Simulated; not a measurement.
# Cs: a line through a two-coordinate scan

How does the energy of Cs (P6_3/mmc, No. 194; 2 atoms in the cell) vary with amplitude of mode 5 (14 cm⁻¹), at amplitude of mode 4 (14 cm⁻¹) = −0.4 Å?

Method: DFT PBEsol, scalar-relativistic, plane waves, PAW.

### Step 1. The starting structure

It takes space group P6_3/mmc (No. 194, hexagonal). The conventional cell has a = 5.339 Å, b = 5.339 Å, c = 8.843 Å, α = 90.00°, β = 90.00°, γ = 120.00°.

As a file:

```
Cs
1.0
     5.33880    0.00000    0.00000
    -2.66940    4.62353    0.00000
     0.00000    0.00000    8.84284
Cs
2
Direct
  0.33333 0.66667 0.25000
  0.66667 0.33333 0.75000
```

It goes back to a database entry, which need not be the stable form.

This cell was relaxed beforehand with the same method: volume 109.14 Å³/atom, gap on the mesh none (metal).

### Step 2. What is varied

The energy is mapped over two normal modes frozen in (zone-centre modes of the cell shown).

First coordinate, amplitude of mode 4 (14 cm⁻¹), largest displacement: 7 values from −0.6 Å. Second coordinate, amplitude of mode 5 (14 cm⁻¹), largest displacement: 7 values from −0.6 Å.

Nothing else is relaxed (the cell and all other modes fixed). Energies count from the relaxed high-symmetry cell. Points are written as (first, second).

The modes come from a phonon run on the reference cell, made beforehand.

The patterns, per unit of each coordinate (Å):

| atom | x1 | y1 | z1 | x2 | y2 | z2 |
| --- | --- | --- | --- | --- | --- | --- |
| Cs1 | 1.000 | 0.000 | 0.000 | 0.000 | 1.000 | 0.000 |
| Cs2 | -1.000 | 0.000 | 0.000 | 0.000 | -1.000 | 0.000 |

### Step 3. The run at (−0.4 Å, −0.6 Å)

input.yaml

```yaml
crystal:
  lattice:
    - [5.3387975146, 0.0, 0.0]
    - [-2.6693987573, 4.6235342733, 0.0]
    - [0.0, 0.0, 8.8428376252]
  atoms:
    - { symbol: Cs, position: [0.1935246668, 0.5368958108, 0.25] }
    - { symbol: Cs, position: [0.8064753332, 0.4631041892, 0.75] }
basis:
  ecutwfc: 420
kpoints:
  mp_grid: { grid: [12, 12, 6] }
hamiltonian:
  xc: pbesol
scf:
  occupations: { method: gaussian, width: 0.15 }
output:
  forces: true
  stress: true
  eigenvalues: true
```

Launch:

```console
> dft run input.yaml --threads 1 --pin off --max-ram 2048MiB --backend cpu --events-out ev --progress --plain --runs-dir out
```

The program printed, shortened:

```text
Warning: RAYON_NUM_THREADS=1 ignored (pool sized by the plan → 1); use --threads N
[...]
Pseudopotentials: kind: paw
Pseudopotential: Cs, paw, valence charge 9, recommended cutoff 420 eV (normal), Cs.paw
Functional definition: PBEsol
[...]
Crystal: 2 atoms, lattice volume = 218.278 Å³
Basis set: ecut = 420 eV, 4271 PW (Γ), exchange–correlation on 72×72×120 points (8 copies of the dense FFT grid, shifted against one another)
Bands: 13, of which v1, the nominal top of the filled ones, is band 9 counted from 1 (8 counted from 0)
Symmetry: 4 space group operations
Space group: P21/m (ITA 11), of the structure as read, at distance tolerance 6.0e-5 Å
k-points: 296 of 864
[...]
SCF iter   1: F=—  HF=-11171.561097 eV  |F-HF|=—  |Δ(HF+E_count)|=         —  Δρ=6.13e-4  dr2=7.15e-4  ethr=1.77e-3  ⟨swp⟩=6.3  Hψ=24847  notcnv=0
[...]
SCF iter   6: F=-11171.561899 eV  HF=-11171.561899 eV  |F-HF|=4.21e-8  |Δ(HF+E_count)|=   3.33e-7  Δρ=3.78e-6  dr2=3.97e-8  ethr=5.56e-10  ⟨swp⟩=4.7  Hψ=23040  notcnv=0
[...]
SCF converged after 6 iterations
Free energy (F): -11171.561899 eV
[...]
E sigma→0 (E₀):  -11171.547580 eV
Entropy (-TS):   -0.028639 eV (-14.319 meV/atom)
Fermi energy:    2.375477 eV
[...]
--- Forces (eV/Å), atoms counted from 1 ---
  atom   1  Cs     0.06364632     0.01449488     0.00000000
  atom   2  Cs    -0.06364632    -0.01449488     0.00000000
[...]
--- Stress (GPa, compression-positive) ---
        0.079536       0.024659      -0.000000
        0.024659      -0.145601      -0.000000
       -0.000000      -0.000000       0.137861
  P = ⅓ Tr σ = 0.0239 GPa (0.239 kbar)
--- Band table (eV; the first three rows and the last of 296) ---
  k-point 0: bands = ["-21.4769", "-21.4642", "-8.3937", "-8.2054", "-8.1917", "-8.1761", "-8.1732", "-8.1592", "0.6403", "2.3363", "3.1507", "4.3496", "4.7909"]
[...]
```

Wall time 32 s (1 thread of Intel Xeon Platinum 8375C at 2.90GHz (Ice Lake), shared host); peak memory 1 GiB.

Energy on the map's scale: 42.1 meV.

### Step 4. Point (−0.4 Å, −0.4 Å)

Edit input.yaml of step 3 so:

```diff
@@ -6,4 +6,4 @@
   atoms:
-    - { symbol: Cs, position: [0.1935246668, 0.5368958108, 0.25] }
-    - { symbol: Cs, position: [0.8064753332, 0.4631041892, 0.75] }
+    - { symbol: Cs, position: [0.2151531428, 0.5801527627, 0.25] }
+    - { symbol: Cs, position: [0.7848468572, 0.4198472373, 0.75] }
 basis:
```

Launch:

```console
> dft run input.yaml --threads 1 --pin off --max-ram 2048MiB --backend cpu --events-out ev --progress --plain --runs-dir out
```

The program printed, shortened:

```text
[...]
SCF converged after 6 iterations
Free energy (F): -11171.570273 eV
[...]
E sigma→0 (E₀):  -11171.555920 eV
Entropy (-TS):   -0.028706 eV (-14.353 meV/atom)
Fermi energy:    2.373639 eV
[...]
--- Forces (eV/Å), atoms counted from 1 ---
  atom   1  Cs     0.05687152     0.02594024     0.00000000
  atom   2  Cs    -0.05687152    -0.02594024     0.00000000
[...]
--- Stress (GPa, compression-positive) ---
        0.057088       0.051385      -0.000000
        0.051385      -0.102740       0.000000
       -0.000000       0.000000       0.101539
  P = ⅓ Tr σ = 0.0186 GPa (0.186 kbar)
--- Band table (eV; the first three rows and the last of 296) ---
  k-point 0: bands = ["-21.4702", "-21.4585", "-8.3773", "-8.1995", "-8.1839", "-8.1719", "-8.1705", "-8.1580", "0.6390", "2.3279", "3.1504", "4.4431", "4.7905"]
[...]
```

Run time: 33 s. Hardware: 1 thread of Intel Xeon Platinum 8375C at 2.90GHz (Ice Lake), shared host; peak memory 1 GiB.

On the map this point reads 33.7 meV.

### Step 5. Grid point (−0.4 Å, −0.2 Å)

Edit input.yaml of step 4 so:

```diff
@@ -6,4 +6,4 @@
   atoms:
-    - { symbol: Cs, position: [0.2151531428, 0.5801527627, 0.25] }
-    - { symbol: Cs, position: [0.7848468572, 0.4198472373, 0.75] }
+    - { symbol: Cs, position: [0.2367816188, 0.6234097147, 0.25] }
+    - { symbol: Cs, position: [0.7632183812, 0.3765902853, 0.75] }
 basis:
```

Launch:

```console
> dft run input.yaml --threads 1 --pin off --max-ram 2048MiB --backend cpu --events-out ev --progress --plain --runs-dir out
```

The program printed, shortened:

```text
[...]
SCF converged after 6 iterations
Free energy (F): -11171.581253 eV
[...]
E sigma→0 (E₀):  -11171.566825 eV
Entropy (-TS):   -0.028855 eV (-14.427 meV/atom)
Fermi energy:    2.371645 eV
[...]
--- Forces (eV/Å), atoms counted from 1 ---
  atom   1  Cs     0.04591894     0.02702070     0.00000000
  atom   2  Cs    -0.04591894    -0.02702070     0.00000000
[...]
--- Stress (GPa, compression-positive) ---
        0.024274       0.073791      -0.000000
        0.073791      -0.041979       0.000000
       -0.000000       0.000000       0.055082
  P = ⅓ Tr σ = 0.0125 GPa (0.125 kbar)
--- Band table (eV; the first three rows and the last of 296) ---
  k-point 0: bands = ["-21.4611", "-21.4509", "-8.3554", "-8.1927", "-8.1740", "-8.1689", "-8.1624", "-8.1564", "0.6372", "2.3161", "3.1501", "4.5393", "4.7777"]
[...]
```

It took 35 s on 1 thread of Intel Xeon Platinum 8375C at 2.90GHz (Ice Lake), shared host; peak memory 0.99 GiB.

That is 22.7 meV from the zero.

### Step 6. Changing settings: ecutwfc 700 eV

Edit input.yaml of step 5 so:

```diff
@@ -9,3 +9,3 @@
 basis:
-  ecutwfc: 420
+  ecutwfc: "700 eV"
 kpoints:
@@ -18,3 +18,3 @@
   forces: true
+  eigenvalues: true
   stress: true
-  eigenvalues: true
```

Launch:

```console
> dft run input.yaml --threads 1 --pin off --max-ram 2048MiB --backend cpu --events-out ev --progress --plain --runs-dir out
```

The program printed, shortened:

```text
Warning: RAYON_NUM_THREADS=1 ignored (pool sized by the plan → 1); use --threads N
[...]
Pseudopotentials: kind: paw
Pseudopotential: Cs, paw, valence charge 9, recommended cutoff 420 eV (normal), Cs.paw
Functional definition: PBEsol
[...]
Crystal: 2 atoms, lattice volume = 218.278 Å³
Basis set: ecut = 700 eV, 9171 PW (Γ), exchange–correlation on 96×96×160 points (8 copies of the dense FFT grid, shifted against one another)
Bands: 13, of which v1, the nominal top of the filled ones, is band 9 counted from 1 (8 counted from 0)
Symmetry: 4 space group operations
Space group: P21/m (ITA 11), of the structure as read, at distance tolerance 6.0e-5 Å
k-points: 296 of 864
[...]
SCF iter   1: F=—  HF=-11171.580811 eV  |F-HF|=—  |Δ(HF+E_count)|=         —  Δρ=5.72e-4  dr2=6.70e-4  ethr=1.77e-3  ⟨swp⟩=6.4  Hψ=24986  notcnv=0
[...]
SCF iter   6: F=-11171.581503 eV  HF=-11171.581503 eV  |F-HF|=3.68e-8  |Δ(HF+E_count)|=   2.96e-7  Δρ=3.18e-6  dr2=3.50e-8  ethr=5.56e-10  ⟨swp⟩=4.7  Hψ=23208  notcnv=0
[...]
SCF converged after 6 iterations
Free energy (F): -11171.581503 eV
[...]
E sigma→0 (E₀):  -11171.567076 eV
Entropy (-TS):   -0.028855 eV (-14.427 meV/atom)
Fermi energy:    2.371649 eV
[...]
--- Forces (eV/Å), atoms counted from 1 ---
  atom   1  Cs     0.04591981     0.02702124     0.00000000
  atom   2  Cs    -0.04591981    -0.02702124     0.00000000
[...]
--- Stress (GPa, compression-positive) ---
        0.024305       0.073789      -0.000000
        0.073789      -0.041947       0.000000
       -0.000000       0.000000       0.055084
  P = ⅓ Tr σ = 0.0125 GPa (0.125 kbar)
--- Band table (eV; the first three rows and the last of 296) ---
  k-point 0: bands = ["-21.4611", "-21.4509", "-8.3554", "-8.1927", "-8.1740", "-8.1689", "-8.1624", "-8.1564", "0.6372", "2.3161", "3.1501", "4.5393", "4.7777"]
[...]
```

It took 73 s on 1 thread of Intel Xeon Platinum 8375C at 2.90GHz (Ice Lake), shared host; peak memory 1.7 GiB.

| run | ending | energy change | pressure (GPa) | gap (eV) | force (eV/Å) | cycles | time |
| --- | --- | --- | --- | --- | --- | --- | --- |
| step 5 | converged | 0 | 0.0 | 0.00 | 0.05 | 6 | 35 s |
| variant | converged | -0.1 meV/atom | 0.0 | 0.00 | 0.05 | 6 | 73 s |

Changing the cutoff hardly moves the energy: -0.1 meV/atom. Cost: the same number of cycles, 73 s against 35 s.

### Step 7. Grid point (−0.4 Å, 0.0 Å)

Edit input.yaml of step 5 so:

```diff
@@ -6,4 +6,4 @@
   atoms:
-    - { symbol: Cs, position: [0.2367816188, 0.6234097147, 0.25] }
-    - { symbol: Cs, position: [0.7632183812, 0.3765902853, 0.75] }
+    - { symbol: Cs, position: [0.2584100947, 0.6666666667, 0.25] }
+    - { symbol: Cs, position: [0.7415899053, 0.3333333333, 0.75] }
 basis:
```

Launch:

```console
> dft run input.yaml --threads 1 --pin off --max-ram 2048MiB --backend cpu --events-out ev --progress --plain --runs-dir out
```

The program printed, shortened:

```text
[...]
SCF converged after 6 iterations
Free energy (F): -11171.590318 eV
[...]
E sigma→0 (E₀):  -11171.575802 eV
Entropy (-TS):   -0.029033 eV (-14.516 meV/atom)
Fermi energy:    2.370653 eV
[...]
--- Forces (eV/Å), atoms counted from 1 ---
  atom   1  Cs     0.03181860     0.01643935     0.00000000
  atom   2  Cs    -0.03181860    -0.01643935     0.00000000
[...]
--- Stress (GPa, compression-positive) ---
       -0.012134       0.090550      -0.000000
        0.090550       0.018751       0.000000
       -0.000000       0.000000       0.018162
  P = ⅓ Tr σ = 0.0083 GPa (0.083 kbar)
--- Band table (eV; the first three rows and the last of 296) ---
  k-point 0: bands = ["-21.4533", "-21.4443", "-8.3368", "-8.1892", "-8.1666", "-8.1640", "-8.1550", "-8.1544", "0.6356", "2.3050", "3.1500", "4.5487", "4.7444"]
[...]
```

Run time: 33 s. Hardware: 1 thread of Intel Xeon Platinum 8375C at 2.90GHz (Ice Lake), shared host; peak memory 0.99 GiB.

On the map this point reads 13.6 meV.

### Step 8. Point (−0.4 Å, 0.2 Å)

Edit input.yaml of step 7 so:

```diff
@@ -6,4 +6,4 @@
   atoms:
-    - { symbol: Cs, position: [0.2584100947, 0.6666666667, 0.25] }
-    - { symbol: Cs, position: [0.7415899053, 0.3333333333, 0.75] }
+    - { symbol: Cs, position: [0.2800385707, 0.7099236186, 0.25] }
+    - { symbol: Cs, position: [0.7199614293, 0.2900763814, 0.75] }
 basis:
```

Launch:

```console
> dft run input.yaml --threads 1 --pin off --max-ram 2048MiB --backend cpu --events-out ev --progress --plain --runs-dir out
```

The program printed, shortened:

```text
Warning: RAYON_NUM_THREADS=1 ignored (pool sized by the plan → 1); use --threads N
[...]
Pseudopotentials: kind: paw
Pseudopotential: Cs, paw, valence charge 9, recommended cutoff 420 eV (normal), Cs.paw
Functional definition: PBEsol
[...]
Crystal: 2 atoms, lattice volume = 218.278 Å³
Basis set: ecut = 420 eV, 4271 PW (Γ), exchange–correlation on 72×72×120 points (8 copies of the dense FFT grid, shifted against one another)
Bands: 13, of which v1, the nominal top of the filled ones, is band 9 counted from 1 (8 counted from 0)
Symmetry: 4 space group operations
Space group: P21/m (ITA 11), of the structure as read, at distance tolerance 6.0e-5 Å
k-points: 296 of 864
[...]
SCF iter   1: F=—  HF=-11171.592438 eV  |F-HF|=—  |Δ(HF+E_count)|=         —  Δρ=5.77e-4  dr2=9.57e-4  ethr=1.77e-3  ⟨swp⟩=6.3  Hψ=24811  notcnv=0
[...]
SCF iter   6: F=-11171.593102 eV  HF=-11171.593102 eV  |F-HF|=2.93e-8  |Δ(HF+E_count)|=   4.33e-7  Δρ=2.60e-6  dr2=3.12e-8  ethr=5.56e-10  ⟨swp⟩=6.9  Hψ=22040  notcnv=0
[...]
SCF converged after 6 iterations
Free energy (F): -11171.593102 eV
[...]
E sigma→0 (E₀):  -11171.578573 eV
Entropy (-TS):   -0.029059 eV (-14.530 meV/atom)
Fermi energy:    2.371082 eV
[...]
--- Forces (eV/Å), atoms counted from 1 ---
  atom   1  Cs     0.01564373    -0.00380299     0.00000000
  atom   2  Cs    -0.01564373     0.00380299     0.00000000
[...]
--- Stress (GPa, compression-positive) ---
       -0.046790       0.101001      -0.000000
        0.101001       0.061854       0.000000
       -0.000000       0.000000       0.008075
  P = ⅓ Tr σ = 0.0077 GPa (0.077 kbar)
--- Band table (eV; the first three rows and the last of 296) ---
  k-point 0: bands = ["-21.4506", "-21.4421", "-8.3304", "-8.1903", "-8.1650", "-8.1600", "-8.1545", "-8.1506", "0.6351", "2.3001", "3.1503", "4.5007", "4.7138"]
[...]
```

Wall time 31 s (1 thread of Intel Xeon Platinum 8375C at 2.90GHz (Ice Lake), shared host); peak memory 0.99 GiB.

On the map this point reads 10.9 meV.

### Step 9. Grid point (−0.4 Å, 0.4 Å)

Edit input.yaml of step 8 so:

```diff
@@ -6,4 +6,4 @@
   atoms:
-    - { symbol: Cs, position: [0.2800385707, 0.7099236186, 0.25] }
-    - { symbol: Cs, position: [0.7199614293, 0.2900763814, 0.75] }
+    - { symbol: Cs, position: [0.3016670467, 0.7531805706, 0.25] }
+    - { symbol: Cs, position: [0.6983329533, 0.2468194294, 0.75] }
 basis:
```

Launch:

```console
> dft run input.yaml --threads 1 --pin off --max-ram 2048MiB --backend cpu --events-out ev --progress --plain --runs-dir out
```

The program printed, shortened:

```text
[...]
SCF converged after 6 iterations
Free energy (F): -11171.586627 eV
[...]
E sigma→0 (E₀):  -11171.572155 eV
Entropy (-TS):   -0.028943 eV (-14.472 meV/atom)
Fermi energy:    2.372554 eV
[...]
--- Forces (eV/Å), atoms counted from 1 ---
  atom   1  Cs    -0.00156453    -0.02884246     0.00000000
  atom   2  Cs     0.00156453     0.02884246     0.00000000
[...]
--- Stress (GPa, compression-positive) ---
       -0.076228       0.104877      -0.000000
        0.104877       0.075140       0.000000
       -0.000000       0.000000       0.035644
  P = ⅓ Tr σ = 0.0115 GPa (0.115 kbar)
--- Band table (eV; the first three rows and the last of 296) ---
  k-point 0: bands = ["-21.4559", "-21.4466", "-8.3429", "-8.1954", "-8.1711", "-8.1609", "-8.1557", "-8.1548", "0.6362", "2.3062", "3.1507", "4.4371", "4.7139"]
[...]
```

Wall time 32 s (1 thread of Intel Xeon Platinum 8375C at 2.90GHz (Ice Lake), shared host); peak memory 1 GiB.

On the map this point reads 17.3 meV.

### Step 10. Grid point (−0.4 Å, 0.6 Å)

Edit input.yaml of step 9 so:

```diff
@@ -6,4 +6,4 @@
   atoms:
-    - { symbol: Cs, position: [0.3016670467, 0.7531805706, 0.25] }
-    - { symbol: Cs, position: [0.6983329533, 0.2468194294, 0.75] }
+    - { symbol: Cs, position: [0.3232955227, 0.7964375226, 0.25] }
+    - { symbol: Cs, position: [0.6767044773, 0.2035624774, 0.75] }
 basis:
```

Launch:

```console
> dft run input.yaml --threads 1 --pin off --max-ram 2048MiB --backend cpu --events-out ev --progress --plain --runs-dir out
```

The program printed, shortened:

```text
Warning: RAYON_NUM_THREADS=1 ignored (pool sized by the plan → 1); use --threads N
[...]
Pseudopotentials: kind: paw
Pseudopotential: Cs, paw, valence charge 9, recommended cutoff 420 eV (normal), Cs.paw
Functional definition: PBEsol
[...]
Crystal: 2 atoms, lattice volume = 218.278 Å³
Basis set: ecut = 420 eV, 4271 PW (Γ), exchange–correlation on 72×72×120 points (8 copies of the dense FFT grid, shifted against one another)
Bands: 13, of which v1, the nominal top of the filled ones, is band 9 counted from 1 (8 counted from 0)
Symmetry: 4 space group operations
Space group: P21/m (ITA 11), of the structure as read, at distance tolerance 6.0e-5 Å
k-points: 296 of 864
[...]
SCF iter   1: F=—  HF=-11171.569597 eV  |F-HF|=—  |Δ(HF+E_count)|=         —  Δρ=5.98e-4  dr2=7.80e-4  ethr=1.77e-3  ⟨swp⟩=6.3  Hψ=24774  notcnv=0
[...]
SCF iter   6: F=-11171.570303 eV  HF=-11171.570303 eV  |F-HF|=3.49e-8  |Δ(HF+E_count)|=   3.93e-7  Δρ=3.50e-6  dr2=3.62e-8  ethr=5.56e-10  ⟨swp⟩=4.6  Hψ=23156  notcnv=0
[...]
SCF converged after 6 iterations
Free energy (F): -11171.570303 eV
[...]
E sigma→0 (E₀):  -11171.555919 eV
Entropy (-TS):   -0.028768 eV (-14.384 meV/atom)
Fermi energy:    2.374700 eV
[...]
--- Forces (eV/Å), atoms counted from 1 ---
  atom   1  Cs    -0.01883903    -0.05183093     0.00000000
  atom   2  Cs     0.01883903     0.05183093     0.00000000
[...]
--- Stress (GPa, compression-positive) ---
       -0.098129       0.102021      -0.000000
        0.102021       0.054524       0.000000
       -0.000000       0.000000       0.103251
  P = ⅓ Tr σ = 0.0199 GPa (0.199 kbar)
--- Band table (eV; the first three rows and the last of 296) ---
  k-point 0: bands = ["-21.4697", "-21.4582", "-8.3761", "-8.2030", "-8.1850", "-8.1683", "-8.1682", "-8.1582", "0.6389", "2.3254", "3.1508", "4.3650", "4.7562"]
[...]
```

Wall time 32 s (1 thread of Intel Xeon Platinum 8375C at 2.90GHz (Ice Lake), shared host); peak memory 1 GiB.

Energy on the map's scale: 33.7 meV.

### Step 11. The line in numbers

```
amplitude of mode 5 (14 cm⁻¹), largest displacement (Å)  step  energy (meV)  slope (meV per Å)  pressure (GPa)  largest force on an atom (eV/Å)
                                                   −0.6     3          42.1                −29           0.024                            0.065
                                                   −0.4     4          33.7                −52           0.019                            0.063
                                                   −0.2     5          22.7                −54           0.012                            0.053
                                                    0.0     7          13.6                −33           0.008                            0.036
                                                    0.2     8          10.9                  8           0.008                            0.016
                                                    0.4     9          17.3                 58           0.012                            0.029
                                                    0.6    10          33.7                104           0.020                            0.055
```

Energies count from the relaxed high-symmetry cell. 

| run | outcome |
| --- | --- |
| step 6, run with ecutwfc 700 eV (against step 5) | -0.1 meV/atom |

In words: The lowest point of the line is at 0.2 Å, 10.9 meV from the zero. Energies and slopes round the minimum, fitted together, put the minimum at 0.17 Å, with a curvature of about 230 meV per Å². The well is lopsided: two grid steps out, the energy rises by 11.9 meV towards smaller values and 22.8 meV towards larger ones. The highest point, at −0.6 Å, lies 31.2 meV above the lowest. This is one cut through a surface in two coordinates; the map's lowest point lies off it. With the other coordinates free, the energies away from the reference would be the same or lower. Spin-orbit coupling is left out, which matters for the bands of Cs.
